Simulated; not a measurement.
**ZnC+ (quartet): SPW92, PBE, r2SCAN, PBE0, B3LYP, wB97M-V, B2PLYP, RPA-PBE over vertical gaps between states, def2-SVP**

Aim: run ZnC+ (quartet) with these functionals over vertical gaps between states, and hold them against the top wave-function level at the same points.

Computed with an electronic-structure code, Gaussian basis. Level: def2-SVP, all electrons in the functionals, frozen cores in the correlation of double hybrids and RPA.

Plan: SPW92, PBE, r2SCAN, PBE0, B3LYP, wB97M-V, B2PLYP, RPA-PBE, at charge 1, quartet; charge 1, doublet; charge 1, sextet (not every functional at every point).

8 further runs of the same task are left out: 4 that didn't finish, 4 set aside as unsound or not needed.

### Step 1. The geometry

The geometry is a PBE0/def2-TZVP stationary point (not a proven minimum).

2 atoms, charge 1, spin multiplicity 4.

Atoms are counted from 1 here; the program's logs count them from 0.

Bond lengths: Zn1–C2 1.888 Å.

No dispersion term is added; wB97M-V holds VV10 nonlocal correlation. B3LYP takes the VWN-RPA correlation.

The geometry shown and the zero of energy belong to the point charge 1, quartet. The yardstick, UCCSDT(Q), and other wave-function levels (R restricted, U unrestricted, valence and pair active spaces) come from earlier runs.

### Step 2. SPW92, charge 1, quartet

File in.yaml:

```yaml
crystal:
  periodic: [false, false, false]
  atoms:
    - {symbol: Zn, position_ang: [0.000000, 0.000000, 0.000000]}
    - {symbol: C, position_ang: [0.000000, 0.000000, 1.888400]}
basis:
  gaussian: {orbitals: def2-SVP}
total_charge: 1
magnetization: {spin_polarized: true, initial_magnetization: 3}
hamiltonian: {xc: {name: SPW92}}
```

Command:

```
$ dft run in.yaml --threads 1 --pin off --events-out ev --progress --plain --max-ram 2393MiB
```

What it wrote:

```text
Functional definition: SPW92
  name "SPW92"
  cite "Dirac, Proc. Camb. Phil. Soc. 26, 376 (1930) doi:10.1017/S0305004100016108"
  cite "Slater, Phys. Rev. 81, 385 (1951) doi:10.1103/PhysRev.81.385"
  cite "Perdew & Wang, Phys. Rev. B 45, 13244 (1992) doi:10.1103/PhysRevB.45.13244"
  exchange = slater_x
  correlation = pw_c
516 factors; their error is unknown
mean field evaluation 1: about -49278.3951 eV, gradient 1.4e2 eV
mean field evaluation 2: about -49185.3223 eV, gradient 1.4e2 eV
mean field evaluation 4: about -49319.1545 eV, gradient 9.6e1 eV
mean field evaluation 8: about -49319.1552 eV, gradient 9.6e1 eV
mean field evaluation 16: about -49344.3943 eV, gradient 1.7e-5 eV
mean field -49344.39432599 eV, -1813.3730446484 hartree, gradient 1.7e-5 eV, S^2 3.752609; 3 other end points of the search recorded, 0 dependent functions left out
reference -49344.39436657 eV, -1813.3730461396 hartree; 19, 16 occupied and 26, 29 virtual orbitals, 516 factors
Total energy: -49344.39436657 eV, -1813.3730461396 hartree
```

It took 1.6 s on 1 thread of AMD EPYC, shared host.

From the report: ⟨S²⟩ of the determinant 3.753 (pure quartet: 3.75).

### Step 3. SPW92, charge 1, sextet

in.yaml: that of step 2 with these lines changed.

```diff
@@ -8,3 +8,3 @@
 total_charge: 1
-magnetization: {spin_polarized: true, initial_magnetization: 3}
+magnetization: {spin_polarized: true, initial_magnetization: 5}
 hamiltonian: {xc: {name: SPW92}}
```

Launched as before.

What it wrote:

```text
Functional definition: SPW92
  name "SPW92"
  cite "Dirac, Proc. Camb. Phil. Soc. 26, 376 (1930) doi:10.1017/S0305004100016108"
  cite "Slater, Phys. Rev. 81, 385 (1951) doi:10.1103/PhysRev.81.385"
  cite "Perdew & Wang, Phys. Rev. B 45, 13244 (1992) doi:10.1103/PhysRevB.45.13244"
  exchange = slater_x
  correlation = pw_c
516 factors; their error is unknown
mean field evaluation 1: about -49302.9420 eV, gradient 9.4e1 eV
mean field evaluation 2: about -49236.7652 eV, gradient 1.2e2 eV
mean field evaluation 4: about -49336.7764 eV, gradient 1.6e1 eV
mean field evaluation 8: about -49337.9630 eV, gradient 7.4e-2 eV
mean field evaluation 16: about -49337.9371 eV, gradient 3.3e-5 eV
mean field -49337.93705562 eV, -1813.1357443391 hartree, gradient 3.3e-5 eV, S^2 8.751967; 0 other end points of the search recorded, 0 dependent functions left out
reference -49337.93709153 eV, -1813.1357456588 hartree; 20, 15 occupied and 25, 30 virtual orbitals, 516 factors
Total energy: -49337.93709153 eV, -1813.1357456588 hartree
```

It took 1.1 s on 1 thread of AMD EPYC, shared host.

From the report: ⟨S²⟩ of the determinant 8.752 (pure sextet: 8.75).

From charge 1, quartet: +6.457 eV.

### Step 4. PBE, charge 1, quartet

in.yaml: that of step 3 with these lines changed.

```diff
@@ -8,3 +8,4 @@
 total_charge: 1
-magnetization: {spin_polarized: true, initial_magnetization: 5}
-hamiltonian: {xc: {name: SPW92}}
+magnetization: {spin_polarized: true, initial_magnetization: 3}
+hamiltonian: {xc: {name: PBE}}
+output: {orbitals: {seedname: orbitals}}
```

Launched as before.

What it wrote:

```text
Functional definition: PBE
  name "PBE"
  cite "Perdew, Burke & Ernzerhof, Phys. Rev. Lett. 77, 3865 (1996) doi:10.1103/PhysRevLett.77.3865"
  parent pbe
  parameter kappa = 0.804
  parameter beta = 0.06672455060314922
  exchange = pbe_x(kappa = kappa, mu = beta*pi^2/3)
  correlation = pbe_c(beta = beta)
516 factors; their error is unknown
mean field evaluation 1: about -49353.4097 eV, gradient 1.5e2 eV
mean field evaluation 2: about -49261.5211 eV, gradient 1.4e2 eV
mean field evaluation 4: about -49271.0055 eV, gradient 2.1e2 eV
mean field evaluation 8: about -49424.9350 eV, gradient 5.5e-1 eV
mean field evaluation 16: about -49423.0165 eV, gradient 2.1e-1 eV
mean field -49424.91387665 eV, -1816.3320835572 hartree, gradient 6.8e-5 eV, S^2 3.753581; 3 other end points of the search recorded, 0 dependent functions left out
reference -49424.91391600 eV, -1816.3320850032 hartree; 19, 16 occupied and 26, 29 virtual orbitals, 516 factors
Total energy: -49424.91391600 eV, -1816.3320850032 hartree
```

Wall time 3.3 s (1 thread of AMD EPYC, shared host).

From the report: ⟨S²⟩ of the determinant 3.754 (pure quartet: 3.75).

### Step 5. PBE, charge 1, doublet

in.yaml: that of step 4 with these lines changed.

```diff
@@ -8,3 +8,3 @@
 total_charge: 1
-magnetization: {spin_polarized: true, initial_magnetization: 3}
+magnetization: {spin_polarized: true, initial_magnetization: 1}
 hamiltonian: {xc: {name: PBE}}
```

Same command.

What it wrote, shortened:

```text
Functional definition: PBE
  name "PBE"
  cite "Perdew, Burke & Ernzerhof, Phys. Rev. Lett. 77, 3865 (1996) doi:10.1103/PhysRevLett.77.3865"
  parent pbe
[...]
516 factors; their error is unknown
[...]
mean field -49425.18827387 eV, -1816.3421674687 hartree, gradient 2.1e-5 eV, S^2 1.021641; 18 other end points of the search recorded, 0 dependent functions left out
reference -49425.18830825 eV, -1816.3421687321 hartree; 18, 17 occupied and 27, 28 virtual orbitals, 516 factors
Total energy: -49425.18830825 eV, -1816.3421687321 hartree
```

Run time: 14 s. Hardware: 1 thread of AMD EPYC, shared host.

From the report: ⟨S²⟩ of the determinant 1.022 (pure doublet: 0.75).

From charge 1, quartet: -0.274 eV.

### Step 6. PBE, charge 1, sextet

in.yaml: that of step 5 with these lines changed.

```diff
@@ -8,3 +8,3 @@
 total_charge: 1
-magnetization: {spin_polarized: true, initial_magnetization: 1}
+magnetization: {spin_polarized: true, initial_magnetization: 5}
 hamiltonian: {xc: {name: PBE}}
```

Launched as before.

What it wrote:

```text
Functional definition: PBE
  name "PBE"
  cite "Perdew, Burke & Ernzerhof, Phys. Rev. Lett. 77, 3865 (1996) doi:10.1103/PhysRevLett.77.3865"
  parent pbe
  parameter kappa = 0.804
  parameter beta = 0.06672455060314922
  exchange = pbe_x(kappa = kappa, mu = beta*pi^2/3)
  correlation = pbe_c(beta = beta)
516 factors; their error is unknown
mean field evaluation 1: about -49398.3745 eV, gradient 7.0e1 eV
mean field evaluation 2: about -49342.1172 eV, gradient 1.1e2 eV
mean field evaluation 4: about -49417.5106 eV, gradient 1.3e1 eV
mean field evaluation 8: about -49418.5090 eV, gradient 4.8e-2 eV
mean field evaluation 16: about -49418.4830 eV, gradient 5.4e-6 eV
mean field -49418.48302600 eV, -1816.0957541544 hartree, gradient 5.4e-6 eV, S^2 8.752038; 0 other end points of the search recorded, 0 dependent functions left out
reference -49418.48307107 eV, -1816.0957558108 hartree; 20, 15 occupied and 25, 30 virtual orbitals, 516 factors
Total energy: -49418.48307107 eV, -1816.0957558108 hartree
```

Run time: 1.6 s. Hardware: 1 thread of AMD EPYC, shared host.

From the report: ⟨S²⟩ of the determinant 8.752 (pure sextet: 8.75).

From charge 1, quartet: +6.431 eV.

### Step 7. r2SCAN, charge 1, quartet

File in.yaml:

```yaml
crystal:
  periodic: [false, false, false]
  atoms:
    - {symbol: Zn, position_ang: [0.000000, 0.000000, 0.000000]}
    - {symbol: C, position_ang: [0.000000, 0.000000, 1.888400]}
basis:
  gaussian: {orbitals: def2-SVP}
total_charge: 1
magnetization: {spin_polarized: true, initial_magnetization: 3}
hamiltonian: {xc: {name: r2SCAN}}
```

Launched as before.

What it wrote:

```text
Functional definition: r2SCAN
  name "r2SCAN"
  cite "Furness, Kaplan, Ning, Perdew & Sun, J. Phys. Chem. Lett. 11, 8208 (2020) doi:10.1021/acs.jpclett.0c02405"
  cite "Furness, Kaplan, Ning, Perdew & Sun, J. Phys. Chem. Lett. 11, 9248 (2020) doi:10.1021/acs.jpclett.0c03077"
  parent r2scan
  parameter k0 = 0.174
  parameter k1 = 0.065
  parameter a1 = 4.9479
  exchange = r2scan_x(k0 = k0, k1 = k1, a1 = a1)
  correlation = r2scan_c
516 factors; their error is unknown
mean field evaluation 1: about -49409.6501 eV, gradient 7.4e1 eV
mean field evaluation 2: about -49332.3107 eV, gradient 1.0e2 eV
mean field evaluation 4: about -49432.5887 eV, gradient 1.1e1 eV
mean field evaluation 8: about -49433.0283 eV, gradient 1.6e-1 eV
mean field evaluation 16: about -49432.9993 eV, gradient 4.8e-5 eV
mean field -49432.99931613 eV, -1816.6292179773 hartree, gradient 4.8e-5 eV, S^2 3.757692; 3 other end points of the search recorded, 0 dependent functions left out
reference -49432.99933134 eV, -1816.6292185362 hartree; 19, 16 occupied and 26, 29 virtual orbitals, 516 factors
Total energy: -49432.99933134 eV, -1816.6292185362 hartree
```

Wall time 6.5 s (1 thread of AMD EPYC, shared host).

From the report: ⟨S²⟩ of the determinant 3.758 (pure quartet: 3.75).

### Step 8. r2SCAN, charge 1, doublet

in.yaml: that of step 7 with these lines changed.

```diff
@@ -8,3 +8,4 @@
 total_charge: 1
-magnetization: {spin_polarized: true, initial_magnetization: 3}
+magnetization: {spin_polarized: true, initial_magnetization: 1}
 hamiltonian: {xc: {name: r2SCAN}}
+output: {forces: true}
```

Launched as before.

What it wrote, shortened:

```text
Functional definition: r2SCAN
  name "r2SCAN"
  cite "Furness, Kaplan, Ning, Perdew & Sun, J. Phys. Chem. Lett. 11, 8208 (2020) doi:10.1021/acs.jpclett.0c02405"
  cite "Furness, Kaplan, Ning, Perdew & Sun, J. Phys. Chem. Lett. 11, 9248 (2020) doi:10.1021/acs.jpclett.0c03077"
  parent r2scan
[...]
516 factors; their error is unknown
[...]
mean field -49432.92650484 eV, -1816.6265422119 hartree, gradient 3.9e-5 eV, S^2 1.269302; 17 other end points of the search recorded, 0 dependent functions left out
[...]
reference -49432.92651679 eV, -1816.6265426511 hartree; 18, 17 occupied and 27, 28 virtual orbitals, 516 factors
Total energy: -49432.92651679 eV, -1816.6265426511 hartree
Atom 0 at     0.000000     0.000000     0.000000 Å, force     0.000004     0.000000    -1.451027 eV/Å
Atom 1 at     0.000000     0.000000     1.888400 Å, force    -0.000004    -0.000000     1.451027 eV/Å
Dipole moment:    -0.004131     0.000000    -0.390463 e Å
```

Run time: 25 s. Hardware: 1 thread of AMD EPYC, shared host.

From the report: ⟨S²⟩ of the determinant 1.269 (pure doublet: 0.75). The determinant is far from a pure spin state, so its energy mixes those of several spin states (harmless only where they are near-degenerate, as at dissociation).

From charge 1, quartet: +0.073 eV.

### Step 9. r2SCAN, charge 1, sextet

in.yaml: that of step 8 with these lines changed.

```diff
@@ -8,4 +8,3 @@
 total_charge: 1
-magnetization: {spin_polarized: true, initial_magnetization: 1}
+magnetization: {spin_polarized: true, initial_magnetization: 5}
 hamiltonian: {xc: {name: r2SCAN}}
-output: {forces: true}
```

The command is unchanged.

What it wrote:

```text
Functional definition: r2SCAN
  name "r2SCAN"
  cite "Furness, Kaplan, Ning, Perdew & Sun, J. Phys. Chem. Lett. 11, 8208 (2020) doi:10.1021/acs.jpclett.0c02405"
  cite "Furness, Kaplan, Ning, Perdew & Sun, J. Phys. Chem. Lett. 11, 9248 (2020) doi:10.1021/acs.jpclett.0c03077"
  parent r2scan
  parameter k0 = 0.174
  parameter k1 = 0.065
  parameter a1 = 4.9479
  exchange = r2scan_x(k0 = k0, k1 = k1, a1 = a1)
  correlation = r2scan_c
516 factors; their error is unknown
mean field evaluation 1: about -49418.3437 eV, gradient 4.7e1 eV
mean field evaluation 2: about -49391.3673 eV, gradient 8.2e1 eV
mean field evaluation 4: about -49426.8512 eV, gradient 4.9e0 eV
mean field evaluation 8: about -49426.9958 eV, gradient 8.3e-2 eV
mean field -49426.99580817 eV, -1816.4085931292 hartree, gradient 2.9e-5 eV, S^2 8.754702; 0 other end points of the search recorded, 0 dependent functions left out
reference -49426.99582603 eV, -1816.4085937854 hartree; 20, 15 occupied and 25, 30 virtual orbitals, 516 factors
Total energy: -49426.99582603 eV, -1816.4085937854 hartree
```

Run time: 3.7 s. Hardware: 1 thread of AMD EPYC, shared host.

From the report: ⟨S²⟩ of the determinant 8.755 (pure sextet: 8.75).

From charge 1, quartet: +6.004 eV.

### Step 10. PBE0, charge 1, quartet

in.yaml: that of step 9 with these lines changed.

```diff
@@ -8,3 +8,4 @@
 total_charge: 1
-magnetization: {spin_polarized: true, initial_magnetization: 5}
-hamiltonian: {xc: {name: r2SCAN}}
+magnetization: {spin_polarized: true, initial_magnetization: 3}
+hamiltonian: {xc: {name: PBE0}}
+output: {orbitals: {seedname: orbitals}}
```

Same command.

What it wrote:

```text
Functional definition: PBE0
  name "PBE0"
  cite "Adamo & Barone, J. Chem. Phys. 110, 6158 (1999) doi:10.1063/1.478522"
  cite "Perdew, Burke & Ernzerhof, Phys. Rev. Lett. 77, 3865 (1996) doi:10.1103/PhysRevLett.77.3865"
  parent pbe
  parameter a = 0.25
  parameter kappa = 0.804
  parameter beta = 0.06672455060314922
  exchange = (1 - a)*pbe_x(kappa = kappa, mu = beta*pi^2/3) + a*exact_x
  correlation = pbe_c(beta = beta)
440 factors; integrals over basis functions are off by at most 1.4e-3 eV
mean field evaluation 1: about -49416.0644 eV, gradient 4.1e1 eV
mean field evaluation 2: about -49373.7407 eV, gradient 7.7e1 eV
mean field evaluation 4: about -49425.6726 eV, gradient 6.0e0 eV
mean field evaluation 8: about -49425.8728 eV, gradient 1.8e-1 eV
mean field evaluation 16: about -49425.8731 eV, gradient 1.2e-5 eV
mean field -49425.87307053 eV, -1816.3673332820 hartree, gradient 1.2e-5 eV, S^2 3.755878; 1 other end points of the search recorded, 0 dependent functions left out
reference -49425.87309592 eV, -1816.3673342149 hartree; 19, 16 occupied and 26, 29 virtual orbitals, 440 factors
Total energy: -49425.87309592 eV, -1816.3673342149 hartree
```

Wall time 2 s (1 thread of AMD EPYC, shared host).

From the report: ⟨S²⟩ of the determinant 3.756 (pure quartet: 3.75).

### Step 11. PBE0, charge 1, doublet

in.yaml: that of step 10 with these lines changed.

```diff
@@ -8,4 +8,4 @@
 total_charge: 1
-magnetization: {spin_polarized: true, initial_magnetization: 3}
+magnetization: {spin_polarized: true, initial_magnetization: 1}
 hamiltonian: {xc: {name: PBE0}}
-output: {orbitals: {seedname: orbitals}}
+output: {forces: true, orbitals: {seedname: orbitals}}
```

The command is unchanged.

What it wrote, shortened:

```text
Functional definition: PBE0
  name "PBE0"
  cite "Adamo & Barone, J. Chem. Phys. 110, 6158 (1999) doi:10.1063/1.478522"
  cite "Perdew, Burke & Ernzerhof, Phys. Rev. Lett. 77, 3865 (1996) doi:10.1103/PhysRevLett.77.3865"
  parent pbe
[...]
440 factors; integrals over basis functions are off by at most 1.4e-3 eV
[...]
mean field -49425.90187575 eV, -1816.3683918543 hartree, gradient 1.9e-5 eV, S^2 1.142579; 7 other end points of the search recorded, 0 dependent functions left out
[...]
reference -49425.90189947 eV, -1816.3683927258 hartree; 18, 17 occupied and 27, 28 virtual orbitals, 440 factors
Total energy: -49425.90189947 eV, -1816.3683927258 hartree
Atom 0 at     0.000000     0.000000     0.000000 Å, force    -0.000000     0.000001    -1.931515 eV/Å
Atom 1 at     0.000000     0.000000     1.888400 Å, force     0.000000    -0.000001     1.931515 eV/Å
Dipole moment:     0.000000     0.003193    -0.416622 e Å
```

It took 6.5 s on 1 thread of AMD EPYC, shared host.

From the report: ⟨S²⟩ of the determinant 1.143 (pure doublet: 0.75).

From charge 1, quartet: -0.029 eV.

The fields below are evaluated on a grid from the run's orbitals.

Frontier orbitals at PBE0/def2-SVP (alpha spin), with the share of their density that lies nearest to each atom:

| orbital | energy (eV) | lies on |
| --- | --- | --- |
| HOMO | -14.17 | C2 91 %; Zn1 9 % |
| LUMO | -10.56 | C2 68 %; Zn1 32 % |

ELF in a plane through or near 2 of the atoms.

Ten even steps from '0' (0.00) to '9' (0.94):
```
0000000000000000000000000000
0000000000000000000000000000
0000000011221000000000000000
0000000111122100000000000000
0000000000111100000110000000
0000000001111111122332100000
0000000011111234445666420000
0000000013321256657988631000
0000000136754278524999852100
0000001156475277451999852100
0000001155365277462999852100
0000000137754267413999852100
0000000113322256547888631000
0000000011111233335666420000
0000000001111211112332100000
0000011101112100000000000000
0000001111222100000000000000
0000000112322000000000000000
0000000000000000000000000000
0000000000000000000000000000
```
The map spans 7.1 Å across and 5.2 Å up, centred on the molecule. Atoms in the plane (x, y in Å): Zn1 (-0.9, 0.0), C2 (0.9, 0.0).

On the surface of density 0.002 e/bohr³ the electrostatic potential runs from 4.08 V near C2 to 10.23 V near Zn1.

The spin density lies nearest to C2 84 %; Zn1 16 % (both signs).

### Step 12. PBE0, charge 1, sextet

in.yaml: that of step 11 with these lines changed.

```diff
@@ -8,4 +8,4 @@
 total_charge: 1
-magnetization: {spin_polarized: true, initial_magnetization: 1}
+magnetization: {spin_polarized: true, initial_magnetization: 5}
 hamiltonian: {xc: {name: PBE0}}
-output: {forces: true, orbitals: {seedname: orbitals}}
+output: {orbitals: {seedname: orbitals}}
```

Launched as before.

What it wrote:

```text
Functional definition: PBE0
  name "PBE0"
  cite "Adamo & Barone, J. Chem. Phys. 110, 6158 (1999) doi:10.1063/1.478522"
  cite "Perdew, Burke & Ernzerhof, Phys. Rev. Lett. 77, 3865 (1996) doi:10.1103/PhysRevLett.77.3865"
  parent pbe
  parameter a = 0.25
  parameter kappa = 0.804
  parameter beta = 0.06672455060314922
  exchange = (1 - a)*pbe_x(kappa = kappa, mu = beta*pi^2/3) + a*exact_x
  correlation = pbe_c(beta = beta)
440 factors; integrals over basis functions are off by at most 1.4e-3 eV
mean field evaluation 1: about -49412.7880 eV, gradient 4.1e1 eV
mean field evaluation 2: about -49405.8313 eV, gradient 5.9e1 eV
mean field evaluation 4: about -49419.4003 eV, gradient 2.0e0 eV
mean field evaluation 8: about -49419.4868 eV, gradient 3.4e-2 eV
mean field evaluation 16: about -49419.4868 eV, gradient 1.9e-5 eV
mean field -49419.48679599 eV, -1816.1326420212 hartree, gradient 1.9e-5 eV, S^2 8.752780; 0 other end points of the search recorded, 0 dependent functions left out
reference -49419.48682945 eV, -1816.1326432511 hartree; 20, 15 occupied and 25, 30 virtual orbitals, 440 factors
Total energy: -49419.48682945 eV, -1816.1326432511 hartree
```

Run time: 2.3 s. Hardware: 1 thread of AMD EPYC, shared host.

From the report: ⟨S²⟩ of the determinant 8.753 (pure sextet: 8.75).

From charge 1, quartet: +6.386 eV.

### Step 13. B3LYP, charge 1, quartet

File in.yaml:

```yaml
crystal:
  periodic: [false, false, false]
  atoms:
    - {symbol: Zn, position_ang: [0.000000, 0.000000, 0.000000]}
    - {symbol: C, position_ang: [0.000000, 0.000000, 1.888400]}
basis:
  gaussian: {orbitals: def2-SVP}
total_charge: 1
magnetization: {spin_polarized: true, initial_magnetization: 3}
hamiltonian: {xc: {name: B3LYP}}
```

Same command.

What it wrote, shortened:

```text
Functional definition: B3LYP
  name "B3LYP"
  cite "Stephens, Devlin, Chabalowski & Frisch, J. Phys. Chem. 98, 11623 (1994) doi:10.1021/j100096a001"
  cite "Becke, Phys. Rev. A 38, 3098 (1988) doi:10.1103/PhysRevA.38.3098"
  cite "Lee, Yang & Parr, Phys. Rev. B 37, 785 (1988) doi:10.1103/PhysRevB.37.785"
  cite "Vosko, Wilk & Nusair, Can. J. Phys. 58, 1200 (1980) doi:10.1139/p80-159"
[...]
440 factors; integrals over basis functions are off by at most 1.4e-3 eV
[...]
mean field -49435.03840498 eV, -1816.7041531106 hartree, gradient 2.5e-6 eV, S^2 3.754932; 1 other end points of the search recorded, 0 dependent functions left out
reference -49435.03857599 eV, -1816.7041593949 hartree; 19, 16 occupied and 26, 29 virtual orbitals, 440 factors
Total energy: -49435.03857599 eV, -1816.7041593949 hartree
```

Wall time 1.8 s (1 thread of AMD EPYC, shared host).

From the report: ⟨S²⟩ of the determinant 3.755 (pure quartet: 3.75).

### Step 14. B3LYP, charge 1, doublet

in.yaml: that of step 13 with these lines changed.

```diff
@@ -8,3 +8,3 @@
 total_charge: 1
-magnetization: {spin_polarized: true, initial_magnetization: 3}
+magnetization: {spin_polarized: true, initial_magnetization: 1}
 hamiltonian: {xc: {name: B3LYP}}
```

Same command.

What it wrote, shortened:

```text
Functional definition: B3LYP
  name "B3LYP"
  cite "Stephens, Devlin, Chabalowski & Frisch, J. Phys. Chem. 98, 11623 (1994) doi:10.1021/j100096a001"
  cite "Becke, Phys. Rev. A 38, 3098 (1988) doi:10.1103/PhysRevA.38.3098"
  cite "Lee, Yang & Parr, Phys. Rev. B 37, 785 (1988) doi:10.1103/PhysRevB.37.785"
  cite "Vosko, Wilk & Nusair, Can. J. Phys. 58, 1200 (1980) doi:10.1139/p80-159"
[...]
440 factors; integrals over basis functions are off by at most 1.4e-3 eV
[...]
mean field -49435.36212499 eV, -1816.7160496015 hartree, gradient 1.7e-5 eV, S^2 0.969865; 6 other end points of the search recorded, 0 dependent functions left out
reference -49435.36229665 eV, -1816.7160559098 hartree; 18, 17 occupied and 27, 28 virtual orbitals, 440 factors
Total energy: -49435.36229665 eV, -1816.7160559098 hartree
```

It took 6.5 s on 1 thread of AMD EPYC, shared host.

From the report: ⟨S²⟩ of the determinant 0.970 (pure doublet: 0.75).

From charge 1, quartet: -0.324 eV.

(Part 1 of 2 ends here.)
